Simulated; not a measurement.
# Y2SiSe: from a guess to a relaxed structure, part 2 of 3

Aim: relax a trial structure of Y2SiSe and see where it ends.

DFT PBE, scalar-relativistic, plane waves, PAW. The steps go on from the part before.

**3. A loose first relaxation**

Contents of input.yaml:

```yaml
crystal:
  lattice:
    - [3.75556628, 0.0, 0.0]
    - [-1.87778314, 3.25241581, 0.0]
    - [0.0, 0.0, 6.68787123]
  atoms:
    - { symbol: "Y", position: [0.33333333, 0.66666667, 0.24830338] }
    - { symbol: "Y", position: [0.66666667, 0.33333333, 0.75169662] }
    - { symbol: Si, position: [0.0, 0.0, 0.5] }
    - { symbol: Se, position: [0.0, 0.0, 0.0] }
basis:
  ecutwfc: 420
kpoints:
  mp_grid: { grid: [6, 6, 4] }
hamiltonian:
  xc: pbe
scf:
  occupations: { method: gaussian, width: 0.1 }
  lower_state_search: "off"
output:
  forces: true
  stress: true
  eigenvalues: true
relax:
  adjacent_minimum: "off"
  f_tol: 0.04
  max_steps: 70
  cell: { stress_tol: 0.4 }
```

On the command line:

```sh
> dft run input.yaml --threads 1 --pin off --max-ram 2560MiB --backend cpu --events-out ev --progress --plain --runs-dir out
```

Output:

```text
Warning: RAYON_NUM_THREADS=1 ignored (pool sized by the plan → 1); use --threads N
Engine: dft, x86_64-unknown-linux-gnu
Pseudopotentials: kind: paw
Pseudopotential: Y, paw, valence charge 11, recommended cutoff 420 eV (normal), Y.paw
Pseudopotential: Si, paw, valence charge 4, recommended cutoff 420 eV (normal), Si.paw
Pseudopotential: Se, paw, valence charge 16, recommended cutoff 420 eV (normal), Se.paw
Functional definition: PBE
  parameter kappa = 0.804
  parameter beta = 0.06672455060314922
  exchange = pbe_x(kappa = kappa, mu = beta*pi^2/3)
  correlation = pbe_c(beta = beta)
Crystal: 4 atoms, lattice volume = 81.690 Å³
Basis set: ecut = 420 eV, 1607 PW (Γ), exchange–correlation on 54×54×90 points (8 copies of the dense FFT grid, shifted against one another)
Bands: 26, of which v1, the nominal top of the filled ones, is band 21 counted from 1 (20 counted from 0)
Symmetry: 12 space group operations
Space group: P-3m1 (ITA 164), of the structure as read, at distance tolerance 4.3e-5 Å
k-points: 24 of 144
Non-local potential: Y, projectors of the file, l = 0: 3, l = 1: 2, l = 2: 2, l = 3: 1
Non-local potential: Si, projectors of the file, l = 0: 2, l = 1: 2, l = 2: 2
Non-local potential: Se, projectors of the file, l = 0: 2, l = 1: 2, l = 2: 3, l = 3: 1
PAW form: soft (Blöchl's): semilocal exchange-correlation on the pseudo side does not see the compensation charge
PAW one-centre angular grid: Y, 590 points (default); XC on 64 Gauss nodes
PAW one-centre angular grid: Si, 110 points (default); XC on 64 Gauss nodes
PAW one-centre angular grid: Se, 590 points (default); XC on 64 Gauss nodes
Initial density: superposition of atomic densities (neutral atoms: chi_scale 0, normalization atom), corrected by the library's trained network
Initial wavefunctions: pseudopotential atomic-orbital guess
Functional: x = pbe(κ = 0.804, μ = 0.2195149727645171), c = pbe(β = 0.06672455060314922)
SCF iter   1: F=—  HF=-13805.861735 eV  |F-HF|=—  |Δ(HF+E_count)|=         —  Δρ=6.05e-3  dr2=1.14e-1  ethr=1.77e-3  ⟨swp⟩=5.2  Hψ=2658  notcnv=0
preconditioner: auto → Kerker (q_TF=auto, 2.442 Å⁻¹)  [metal: Δε(μ)=0.057 eV  Ē_g=7.311 eV  σ=0.100 eV  W_gap=0.31  n_scr=22 (ndim 8)  ℏωp=16.4 eV  f_vac=0.000  D(μ)=1.96/eV (n_scr^D=10)]
SCF iter   2: F=—  HF=-13805.848934 eV  |F-HF|=—  |Δ(HF+E_count)|=   1.28e-2  Δρ=3.33e-3  dr2=4.14e-2  ethr=2.71e-4  ⟨swp⟩=1.0  Hψ=816  notcnv=0
SCF iter   3: F=—  HF=-13805.842559 eV  |F-HF|=—  |Δ(HF+E_count)|=   6.38e-3  Δρ=7.37e-4  dr2=1.91e-3  ethr=9.86e-5  ⟨swp⟩=2.0  Hψ=684  notcnv=0  defer=2
SCF iter   4: F=—  HF=-13805.842214 eV  |F-HF|=—  |Δ(HF+E_count)|=   3.45e-4  Δρ=3.67e-4  dr2=2.69e-4  ethr=4.54e-6  ⟨swp⟩=2.0  Hψ=1089  notcnv=0  defer=3
SCF iter   5: F=—  HF=-13805.842119 eV  |F-HF|=—  |Δ(HF+E_count)|=   9.46e-5  Δρ=1.46e-4  dr2=3.52e-5  ethr=6.40e-7  ⟨swp⟩=2.0  Hψ=1100  notcnv=0  defer=3
SCF iter   6: F=—  HF=-13805.842079 eV  |F-HF|=—  |Δ(HF+E_count)|=   4.07e-5  Δρ=4.03e-5  dr2=1.46e-6  ethr=8.37e-8  ⟨swp⟩=2.0  Hψ=1114  notcnv=0  defer=4
SCF iter   7: F=—  HF=-13805.842079 eV  |F-HF|=—  |Δ(HF+E_count)|=   2.74e-7  Δρ=1.07e-5  dr2=1.37e-7  ethr=3.47e-9  ⟨swp⟩=2.2  Hψ=872  notcnv=0  defer=4
SCF iter   8: F=-13805.842079 eV  HF=-13805.842079 eV  |F-HF|=1.69e-9  |Δ(HF+E_count)|=   2.72e-8  Δρ=2.52e-6  dr2=8.98e-9  ethr=2.38e-10  ⟨swp⟩=7.2  Hψ=2306  notcnv=0
SCF 1 converged in 8 iterations: F = -13805.842079 eV  dr2 = 8.98e-9
relax step   1: F+E_penalty+E_count = -13805.84207883 eV  Δ(F+E_penalty+E_count) = +0.000e0 eV  max|allowed force component| = 1.107e0 eV/Å  Δτ_max = 0.0000 Å  P = +18.440 GPa  Ω = 81.690 Å³  (8 SCF iters, dr2 threshold 1.00e-7 eV, accepted)
Crystal: 4 atoms, lattice volume = 93.543 Å³
Basis set: ecut = 420 eV, 1859 PW (Γ), exchange–correlation on 54×54×90 points (8 copies of the dense FFT grid, shifted against one another)
Initial density: handed on by an earlier stage of this run
Initial wavefunctions: those handed on with the density
iter 1 solved again at ethr=4.94e-4 eV; its pass at ethr=3.10e-3 eV (dr2=2.08e-1 eV) is discarded
SCF iter   1: F=—  HF=-13806.840812 eV  |F-HF|=—  |Δ(HF+E_count)|=         —  Δρ=1.09e-2  dr2=2.10e-1  ethr=4.94e-4  ⟨swp⟩=1.9  Hψ=3785  notcnv=0
preconditioner: auto → Kerker (q_TF=auto, 2.387 Å⁻¹)  [metal: Δε(μ)=0.011 eV  Ē_g=6.979 eV  σ=0.100 eV  W_gap=0.06  n_scr=22 (ndim 8)  ℏωp=15.4 eV  f_vac=0.000  D(μ)=1.89/eV (n_scr^D=10)]
SCF iter   2: F=—  HF=-13806.794336 eV  |F-HF|=—  |Δ(HF+E_count)|=   4.65e-2  Δρ=5.56e-3  dr2=5.18e-2  ethr=4.94e-4  ⟨swp⟩=2.1  Hψ=876  notcnv=0
SCF iter   3: F=—  HF=-13806.778858 eV  |F-HF|=—  |Δ(HF+E_count)|=   1.55e-2  Δρ=1.53e-3  dr2=2.84e-3  ethr=1.23e-4  ⟨swp⟩=2.2  Hψ=1244  notcnv=0
SCF iter   4: F=—  HF=-13806.776865 eV  |F-HF|=—  |Δ(HF+E_count)|=   1.99e-3  Δρ=8.82e-4  dr2=7.44e-4  ethr=6.76e-6  ⟨swp⟩=2.0  Hψ=1109  notcnv=0
SCF iter   5: F=—  HF=-13806.776844 eV  |F-HF|=—  |Δ(HF+E_count)|=   2.17e-5  Δρ=1.89e-4  dr2=7.26e-5  ethr=1.77e-6  ⟨swp⟩=2.0  Hψ=1055  notcnv=0
SCF iter   6: F=—  HF=-13806.776811 eV  |F-HF|=—  |Δ(HF+E_count)|=   3.31e-5  Δρ=6.64e-5  dr2=1.72e-5  ethr=1.73e-7  ⟨swp⟩=2.0  Hψ=1079  notcnv=0
SCF iter   7: F=—  HF=-13806.776809 eV  |F-HF|=—  |Δ(HF+E_count)|=   1.23e-6  Δρ=1.99e-5  dr2=1.94e-6  ethr=4.09e-8  ⟨swp⟩=2.0  Hψ=806  notcnv=0
SCF iter   8: F=-13806.776809 eV  HF=-13806.776809 eV  |F-HF|=8.34e-8  |Δ(HF+E_count)|=   3.87e-7  Δρ=5.79e-6  dr2=1.01e-7  ethr=9.52e-10  ⟨swp⟩=7.2  Hψ=2979  notcnv=0
SCF 2 converged in 8 iterations: F = -13806.776809 eV  dr2 = 1.01e-7
relax step   2: F+E_penalty+E_count = -13806.77680892 eV  Δ(F+E_penalty+E_count) = -9.347e-1 eV  max|allowed force component| = 3.607e-1 eV/Å  Δτ_max = 0.0924 Å  P = +4.674 GPa  Ω = 93.543 Å³  energy of the carried Pulay correction = -7.854e-4 eV  (8 SCF iters, dr2 threshold 4.00e-7 eV, accepted)
Crystal: 4 atoms, lattice volume = 98.437 Å³
Basis set: ecut = 420 eV, 1931 PW (Γ), exchange–correlation on 54×54×90 points (8 copies of the dense FFT grid, shifted against one another)
iter 1 solved again at ethr=6.40e-5 eV; its pass at ethr=3.10e-3 eV (dr2=2.69e-2 eV) is discarded
SCF iter   1: F=—  HF=-13806.909156 eV  |F-HF|=—  |Δ(HF+E_count)|=         —  Δρ=4.62e-3  dr2=2.68e-2  ethr=6.40e-5  ⟨swp⟩=2.0  Hψ=3886  notcnv=0
preconditioner: auto → Kerker (q_TF=auto, 2.367 Å⁻¹)  [metal: Δε(μ)=0.055 eV  Ē_g=6.704 eV  σ=0.100 eV  W_gap=0.29  n_scr=22 (ndim 8)  ℏωp=15.0 eV  f_vac=0.000  D(μ)=2.26/eV (n_scr^D=22)]
SCF iter   2: F=—  HF=-13806.904321 eV  |F-HF|=—  |Δ(HF+E_count)|=   4.84e-3  Δρ=2.80e-3  dr2=1.01e-2  ethr=6.38e-5  ⟨swp⟩=2.0  Hψ=681  notcnv=0
SCF iter   3: F=—  HF=-13806.902193 eV  |F-HF|=—  |Δ(HF+E_count)|=   2.13e-3  Δρ=5.43e-4  dr2=6.71e-4  ethr=2.40e-5  ⟨swp⟩=2.0  Hψ=1128  notcnv=0
SCF iter   4: F=—  HF=-13806.902071 eV  |F-HF|=—  |Δ(HF+E_count)|=   1.23e-4  Δρ=3.33e-4  dr2=3.06e-4  ethr=1.60e-6  ⟨swp⟩=2.0  Hψ=1060  notcnv=0
SCF iter   5: F=—  HF=-13806.902090 eV  |F-HF|=—  |Δ(HF+E_count)|=   1.91e-5  Δρ=1.39e-4  dr2=7.47e-5  ethr=7.29e-7  ⟨swp⟩=2.2  Hψ=739  notcnv=0
SCF iter   6: F=—  HF=-13806.902084 eV  |F-HF|=—  |Δ(HF+E_count)|=   6.01e-6  Δρ=2.97e-5  dr2=5.10e-6  ethr=1.78e-7  ⟨swp⟩=2.7  Hψ=1037  notcnv=0
SCF iter   7: F=—  HF=-13806.902083 eV  |F-HF|=—  |Δ(HF+E_count)|=   1.04e-6  Δρ=1.13e-5  dr2=4.92e-7  ethr=1.21e-8  ⟨swp⟩=2.0  Hψ=1129  notcnv=0
SCF iter   8: F=-13806.902083 eV  HF=-13806.902083 eV  |F-HF|=1.99e-8  |Δ(HF+E_count)|=   1.45e-7  Δρ=4.02e-6  dr2=4.55e-8  ethr=9.52e-10  ⟨swp⟩=7.0  Hψ=2957  notcnv=0
SCF 3 converged in 8 iterations: F = -13806.902083 eV  dr2 = 4.55e-8
relax step   3: F+E_penalty+E_count = -13806.90208270 eV  Δ(F+E_penalty+E_count) = -1.253e-1 eV  max|allowed force component| = 5.890e-2 eV/Å  Δτ_max = 0.0451 Å  P = +1.017 GPa  Ω = 98.437 Å³  energy of the carried Pulay correction = -1.080e-3 eV  (8 SCF iters, dr2 threshold 4.00e-7 eV, accepted)
Crystal: 4 atoms, lattice volume = 100.114 Å³
Basis set: ecut = 420 eV, 1967 PW (Γ), exchange–correlation on 54×54×90 points (8 copies of the dense FFT grid, shifted against one another)
iter 1 solved again at ethr=2.03e-5 eV; its pass at ethr=3.10e-3 eV (dr2=8.54e-3 eV) is discarded
SCF iter   1: F=—  HF=-13806.925340 eV  |F-HF|=—  |Δ(HF+E_count)|=         —  Δρ=2.83e-3  dr2=8.42e-3  ethr=2.03e-5  ⟨swp⟩=2.0  Hψ=4233  notcnv=0
preconditioner: auto → Resta (q_TF=auto, 2.361 Å⁻¹)  ε∞=6.0  [insulator: Δε(μ)=0.208 eV  Ē_g=6.613 eV  σ=0.100 eV  W_gap=0.77  n_scr=22 (ndim 8)  ℏωp=14.8 eV  f_vac=0.000  D(μ)=0.96/eV (n_scr^D=2)  ε∞_Penn≈6.0]
SCF iter   2: F=—  HF=-13806.924290 eV  |F-HF|=—  |Δ(HF+E_count)|=   1.05e-3  Δρ=1.63e-3  dr2=2.91e-3  ethr=2.01e-5  ⟨swp⟩=1.2  Hψ=628  notcnv=0
SCF iter   3: F=—  HF=-13806.924023 eV  |F-HF|=—  |Δ(HF+E_count)|=   2.67e-4  Δρ=2.17e-4  dr2=8.92e-5  ethr=6.92e-6  ⟨swp⟩=2.0  Hψ=794  notcnv=0
SCF iter   4: F=—  HF=-13806.924039 eV  |F-HF|=—  |Δ(HF+E_count)|=   1.57e-5  Δρ=1.12e-4  dr2=2.33e-5  ethr=2.12e-7  ⟨swp⟩=2.0  Hψ=1087  notcnv=0
SCF iter   5: F=—  HF=-13806.924032 eV  |F-HF|=—  |Δ(HF+E_count)|=   7.28e-6  Δρ=4.20e-5  dr2=2.97e-6  ethr=5.55e-8  ⟨swp⟩=2.0  Hψ=1117  notcnv=0
SCF iter   6: F=-13806.924033 eV  HF=-13806.924033 eV  |F-HF|=6.65e-9  |Δ(HF+E_count)|=   8.99e-7  Δρ=9.89e-6  dr2=8.17e-8  ethr=9.52e-10  ⟨swp⟩=4.9  Hψ=3344  notcnv=0
SCF 4 converged in 6 iterations: F = -13806.924033 eV  dr2 = 8.17e-8
relax step   4: F+E_penalty+E_count = -13806.92403270 eV  Δ(F+E_penalty+E_count) = -2.195e-2 eV  max|allowed force component| = 3.738e-2 eV/Å  Δτ_max = 0.0139 Å  P = -0.331 GPa  Ω = 100.114 Å³  energy of the carried Pulay correction = -1.177e-3 eV  (6 SCF iters, dr2 threshold 4.00e-7 eV, accepted)
Crystal: 4 atoms, lattice volume = 99.985 Å³
Basis set: ecut = 420 eV, 1925 PW (Γ), exchange–correlation on 54×54×90 points (8 copies of the dense FFT grid, shifted against one another)
iter 1 solved again at ethr=1.64e-5 eV; its pass at ethr=3.10e-3 eV (dr2=6.88e-3 eV) is discarded
SCF iter   1: F=—  HF=-13806.924670 eV  |F-HF|=—  |Δ(HF+E_count)|=         —  Δρ=2.01e-3  dr2=6.86e-3  ethr=1.64e-5  ⟨swp⟩=2.8  Hψ=4192  notcnv=0
preconditioner: auto → Resta (q_TF=auto, 2.361 Å⁻¹)  ε∞=6.0  [insulator: Δε(μ)=0.311 eV  Ē_g=6.619 eV  σ=0.100 eV  W_gap=0.77  n_scr=22 (ndim 8)  ℏωp=14.9 eV  f_vac=0.000  D(μ)=0.92/eV (n_scr^D=2)  ε∞_Penn≈6.0]
SCF iter   2: F=—  HF=-13806.923353 eV  |F-HF|=—  |Δ(HF+E_count)|=   1.32e-3  Δρ=9.97e-4  dr2=1.48e-3  ethr=1.63e-5  ⟨swp⟩=2.0  Hψ=735  notcnv=0
SCF iter   3: F=—  HF=-13806.923126 eV  |F-HF|=—  |Δ(HF+E_count)|=   2.27e-4  Δρ=2.33e-4  dr2=7.00e-5  ethr=3.53e-6  ⟨swp⟩=2.0  Hψ=1127  notcnv=0
SCF iter   4: F=—  HF=-13806.923097 eV  |F-HF|=—  |Δ(HF+E_count)|=   2.81e-5  Δρ=1.26e-4  dr2=1.78e-5  ethr=1.67e-7  ⟨swp⟩=2.0  Hψ=1121  notcnv=0
SCF iter   5: F=—  HF=-13806.923102 eV  |F-HF|=—  |Δ(HF+E_count)|=   4.66e-6  Δρ=2.62e-5  dr2=1.20e-6  ethr=4.25e-8  ⟨swp⟩=2.0  Hψ=1033  notcnv=0
SCF iter   6: F=-13806.923102 eV  HF=-13806.923102 eV  |F-HF|=1.62e-7  |Δ(HF+E_count)|=   1.74e-7  Δρ=8.48e-6  dr2=1.04e-7  ethr=9.52e-10  ⟨swp⟩=7.1  Hψ=3248  notcnv=0
SCF 5 converged in 6 iterations: F = -13806.923102 eV  dr2 = 1.04e-7
relax step   5: F+E_penalty+E_count = -13806.92310217 eV  Δ(F+E_penalty+E_count) = +9.305e-4 eV  max|allowed force component| = 9.847e-2 eV/Å  Δτ_max = 0.0014 Å  P = -0.456 GPa  Ω = 99.985 Å³  energy of the carried Pulay correction = -1.170e-3 eV  (6 SCF iters, dr2 threshold 4.00e-7 eV, rejected (line search))
Crystal: 4 atoms, lattice volume = 99.682 Å³
Basis set: ecut = 420 eV, 1943 PW (Γ), exchange–correlation on 54×54×90 points (8 copies of the dense FFT grid, shifted against one another)
iter 1 solved again at ethr=4.84e-6 eV; its pass at ethr=3.10e-3 eV (dr2=2.03e-3 eV) is discarded
SCF iter   1: F=—  HF=-13806.928043 eV  |F-HF|=—  |Δ(HF+E_count)|=         —  Δρ=1.12e-3  dr2=2.07e-3  ethr=4.84e-6  ⟨swp⟩=2.2  Hψ=3950  notcnv=0
preconditioner: auto → Resta (q_TF=auto, 2.362 Å⁻¹)  ε∞=6.0  [insulator: Δε(μ)=0.274 eV  Ē_g=6.650 eV  σ=0.100 eV  W_gap=0.83  n_scr=22 (ndim 8)  ℏωp=14.9 eV  f_vac=0.000  D(μ)=0.96/eV (n_scr^D=2)  ε∞_Penn≈6.0]
SCF iter   2: F=—  HF=-13806.927672 eV  |F-HF|=—  |Δ(HF+E_count)|=   3.71e-4  Δρ=5.94e-4  dr2=5.34e-4  ethr=4.84e-6  ⟨swp⟩=2.0  Hψ=710  notcnv=0
SCF iter   3: F=—  HF=-13806.927593 eV  |F-HF|=—  |Δ(HF+E_count)|=   7.93e-5  Δρ=9.97e-5  dr2=1.11e-5  ethr=1.27e-6  ⟨swp⟩=2.0  Hψ=1127  notcnv=0
SCF iter   4: F=—  HF=-13806.927592 eV  |F-HF|=—  |Δ(HF+E_count)|=   9.89e-7  Δρ=5.08e-5  dr2=3.47e-6  ethr=2.63e-8  ⟨swp⟩=2.0  Hψ=1099  notcnv=0
SCF iter   5: F=—  HF=-13806.927591 eV  |F-HF|=—  |Δ(HF+E_count)|=   1.02e-6  Δρ=2.26e-5  dr2=8.02e-7  ethr=8.27e-9  ⟨swp⟩=2.8  Hψ=1110  notcnv=0
SCF iter   6: F=—  HF=-13806.927591 eV  |F-HF|=—  |Δ(HF+E_count)|=   1.64e-7  Δρ=6.65e-6  dr2=6.54e-8  ethr=1.91e-9  ⟨swp⟩=2.0  Hψ=866  notcnv=0
SCF iter   7: F=-13806.927591 eV  HF=-13806.927591 eV  |F-HF|=2.55e-10  |Δ(HF+E_count)|=   1.00e-8  Δρ=1.18e-6  dr2=2.10e-9  ethr=6.10e-12  ⟨swp⟩=4.2  Hψ=3092  notcnv=0
SCF 6 converged in 7 iterations: F = -13806.927591 eV  dr2 = 2.10e-9
relax step   6: F+E_penalty+E_count = -13806.92759122 eV  Δ(F+E_penalty+E_count) = -3.559e-3 eV  max|allowed force component| = 9.624e-3 eV/Å  Δτ_max = 0.0061 Å  P = -0.211 GPa  Ω = 99.682 Å³  energy of the carried Pulay correction = -1.152e-3 eV  (7 SCF iters, accepted)
Basis set: ecut = 420 eV, 1943 PW (Γ), exchange–correlation on 60×60×90 points (8 copies of the dense FFT grid, shifted against one another)
Initial wavefunctions: pseudopotential atomic-orbital guess (no wavefunctions were taken with the density)
iter 1 solved again at ethr=6.34e-8 eV; its pass at ethr=3.10e-3 eV (dr2=2.66e-5 eV) is discarded
SCF iter   1: F=—  HF=-13806.925350 eV  |F-HF|=—  |Δ(HF+E_count)|=         —  Δρ=8.37e-4  dr2=1.95e-5  ethr=6.34e-8  ⟨swp⟩=3.0  Hψ=4372  notcnv=0
preconditioner: auto → Resta (q_TF=auto, 2.362 Å⁻¹)  ε∞=6.0  [insulator: Δε(μ)=0.274 eV  Ē_g=6.645 eV  σ=0.100 eV  W_gap=0.83  n_scr=22 (ndim 8)  ℏωp=14.9 eV  f_vac=0.000  D(μ)=0.96/eV (n_scr^D=2)  ε∞_Penn≈6.0]
SCF iter   2: F=—  HF=-13806.929160 eV  |F-HF|=—  |Δ(HF+E_count)|=   3.81e-3  Δρ=4.23e-4  dr2=4.41e-6  ethr=4.64e-8  ⟨swp⟩=2.0  Hψ=788  notcnv=0
SCF iter   3: F=—  HF=-13806.930445 eV  |F-HF|=—  |Δ(HF+E_count)|=   1.28e-3  Δρ=6.43e-5  dr2=1.90e-7  ethr=1.05e-8  ⟨swp⟩=2.0  Hψ=828  notcnv=0
SCF iter   4: F=—  HF=-13806.930471 eV  |F-HF|=—  |Δ(HF+E_count)|=   2.60e-5  Δρ=5.39e-6  dr2=1.67e-8  ethr=4.53e-10  ⟨swp⟩=2.0  Hψ=1127  notcnv=0
SCF iter   5: F=—  HF=-13806.930471 eV  |F-HF|=—  |Δ(HF+E_count)|=   1.14e-7  Δρ=1.71e-6  dr2=5.52e-9  ethr=6.10e-12  ⟨swp⟩=4.2  Hψ=2100  notcnv=0
SCF iter   6: F=-13806.930471 eV  HF=-13806.930471 eV  |F-HF|=1.18e-10  |Δ(HF+E_count)|=   3.25e-9  Δρ=5.53e-7  dr2=7.73e-10  ethr=6.10e-12  ⟨swp⟩=4.0  Hψ=1864  notcnv=0
SCF 7 converged in 6 iterations: F = -13806.930471 eV  dr2 = 7.73e-10
relax step   7: F+E_penalty+E_count = -13806.93047064 eV  Δ(F+E_penalty+E_count) = -2.879e-3 eV  max|allowed force component| = 9.433e-3 eV/Å  Δτ_max = 0.0000 Å  P = -0.173 GPa  Ω = 99.682 Å³  stress off target by 2.82e-1 GPa  SCF on the basis re-selected at this cell (its energy is not comparable with the rows above)  (6 SCF iters)
basis re-selected at this cell: Δ(F+E_penalty+E_count) = -2.879e-3 eV, ΔP = +0.039 GPa vs the last step (what re-selecting the basis moved, of the pressure what is left beyond the Pulay correction that the steps carried, after the strain that the cell walked since its last selection, with what the two solves' SCF thresholds leave and, on support functions, any second-order correction that the steps lacked; it is no measure of the basis error at this ecutwfc). The dense FFT grid was sized anew with the basis: this SCF ran on 30×30×45 points, the steps before it on 27×27×45, so part of this shift can come from that change (see relax.cell in the input reference). This SCF's stress stands 2.82e-1 GPa from its target on what of the cell is left free (relax.cell.stress_tol is 4.00e-1 GPa) and its largest allowed force component is 9.43e-3 eV/Å (relax.f_tol is 4.00e-2 eV/Å): within both
SCF converged after 6 iterations
Free energy (F): -13806.930471 eV
Harris-Foulkes:  -13806.930471 eV  (|F-HF|=1.18e-10)
Internal energy: -13806.925661 eV  (E = F + TS)
E sigma→0 (E₀):  -13806.928066 eV
Entropy (-TS):   -0.004810 eV (-1.202 meV/atom)
Fermi energy:    9.963206 eV
--- Per-component energies (eV) ---
  E_band       = -581.936206
  E_kinetic    = 770.496888
  E_local      = -3989.680984  (includes V_loc(G=0)·N_el)
  E_nonlocal   = -469.906188
  E_hartree    = 1771.307445
  E_xc         = -508.191831
  E_vxc        = -545.945861  (∫ρ·V_xc dr)
  E_paw        = -8074.573178  (= ΣΔE_a)
  E_vpaw       = 110.485196  (= ΣTr[D̂ρ^β])
  E_aug_tail   = -0.000605  (compensation charges beyond the density's cutoff)
  E_ewald      = -3306.377209
  E_smearing   = -0.004810  (= −TS)
  E_closure    = 0.000000  (closes the sum)
  Σ components = -13806.930471   (vs F -13806.930471, Δ=0.00e0)
--- Forces (eV/Å), atoms counted from 1 ---
  atom   1  Y      0.00000000    -0.00000000    -0.00943312
  atom   2  Y      0.00000000     0.00000000     0.00943312
  atom   3  Si    -0.00000000    -0.00000000     0.00000000
  atom   4  Se     0.00000000     0.00000000     0.00000000
  max |Σ_I F_I| component: 5.26e-31 eV/Å
--- Stress (GPa, compression-positive) ---
       -0.118184      -0.000000       0.000000
       -0.000000      -0.118184       0.000000
        0.000000       0.000000      -0.281585
  P = ⅓ Tr σ = -0.1727 GPa (-1.727 kbar)
--- Band table (eV; the first three rows and the last of 24) ---
  k-point 0: bands = ["-38.3351", "-38.3337", "-38.3337", "-38.3076", "-38.3076", "-32.7610", "-32.7467", "-12.9043", "-12.7442", "-12.7442", "-12.7210", "-12.7210", "-12.6951", "-3.8540", "2.5648", "4.6016", "6.8963", "6.8963", "9.4325", "9.4325", "10.3401", "10.5900", "10.9712", "10.9712", "11.3665", "11.3665"]
  k-point 1: bands = ["-38.3351", "-38.3337", "-38.3337", "-38.3076", "-38.3076", "-32.7597", "-32.7481", "-12.8773", "-12.7427", "-12.7427", "-12.7240", "-12.7225", "-12.7225", "-3.8335", "2.2330", "5.3710", "6.8881", "6.8881", "8.9353", "9.2103", "9.2103", "11.1180", "11.4573", "11.4573", "11.7079", "11.7079"]
  k-point 2: bands = ["-38.3351", "-38.3337", "-38.3337", "-38.3076", "-38.3076", "-32.7580", "-32.7498", "-12.8300", "-12.7731", "-12.7409", "-12.7409", "-12.7243", "-12.7243", "-3.8127", "1.9910", "6.5893", "6.8805", "6.8805", "7.4700", "9.0461", "9.0461", "11.4488", "12.1848", "12.1848", "12.2297", "12.3934"]
  k-point 23: bands = ["-38.3350", "-38.3338", "-38.3338", "-38.3075", "-38.3075", "-32.7454", "-32.7454", "-12.8554", "-12.8496", "-12.8496", "-12.8317", "-12.7280", "-12.7280", "-3.4711", "3.1791", "5.4011", "5.4011", "6.4241", "7.9763", "7.9763", "8.7928", "11.5399", "11.5399", "12.3256", "12.3256", "13.4815"]
--- Relaxed structure (6 steps of the walk, 5 accepted, 1 SCFs on fresh bases) ---
  F+E_penalty+E_count = -13806.93047064 eV   max|allowed force component| = 9.433e-3 eV/Å   (the final SCF, on the basis selected at the relaxed cell)
  cell:  # Å, volume = 99.6825 Å³
    - [4.136889929285865, 0.0, 3.3339272108418732e-34]
    - [-2.0684449646429326, 3.582651771421569, -3.246446396763171e-33]
    - [5.937020995938417e-34, -6.332822395667643e-33, 6.725743230323661]
  atoms:
    - { symbol: Y, position: [0.33333333333333326, 0.6666666666666665, 0.2700360317101301] }
    - { symbol: Y, position: [0.6666666666666665, 0.33333333333333326, 0.7299639682898699] }
    - { symbol: Si, position: [-1.4212950700677037e-34, -9.622497076963033e-35, 0.5] }
    - { symbol: Se, position: [-2.871691826273835e-34, -2.8374029842326885e-34, -1.6472184286297693e-83] }
```

Wall time 30 s (1 thread of Intel Xeon Platinum 8375C at 2.90GHz (Ice Lake), shared host); peak memory 0.42 GiB.

The steps of the relaxation:

```csv
step,E - E(step 1) (eV/cell),largest force component (eV/Å),pressure (GPa),volume (Å³)
1,0.0000,1.1067,18.44,81.69
2,-0.9347,0.3607,4.67,93.54
3,-1.0600,0.0589,1.02,98.44
4,-1.0820,0.0374,-0.33,100.11
5,-1.0810,0.0985,-0.46,99.98
6,-1.0855,0.0096,-0.21,99.68
7,-1.0884,0.0094,-0.17,99.68
```

Step 1 is the start. Step 7 repeats the geometry before it on a plane-wave basis chosen anew for that cell, so its energy need not be comparable with the rows above. Step 5 was tried and not accepted.

|  | before | after | change |
| --- | --- | --- | --- |
| a (Å) | 3.756 | 4.137 | +10.2 % |
| b (Å) | 3.756 | 4.137 | +10.2 % |
| c (Å) | 6.688 | 6.726 | +0.6 % |
| volume (Å³/atom) | 20.42 | 24.92 | +22.0 % |
| shortest distance (Å) | 2.731 | 2.845 | +4.2 % |
| space group (0.01 Å) | P-3m1 | P-3m1 | same |

Forces and stress were held to the start's 12 operations: a distortion of lower symmetry was not tested.

(Part 2 of 3 ends here.)
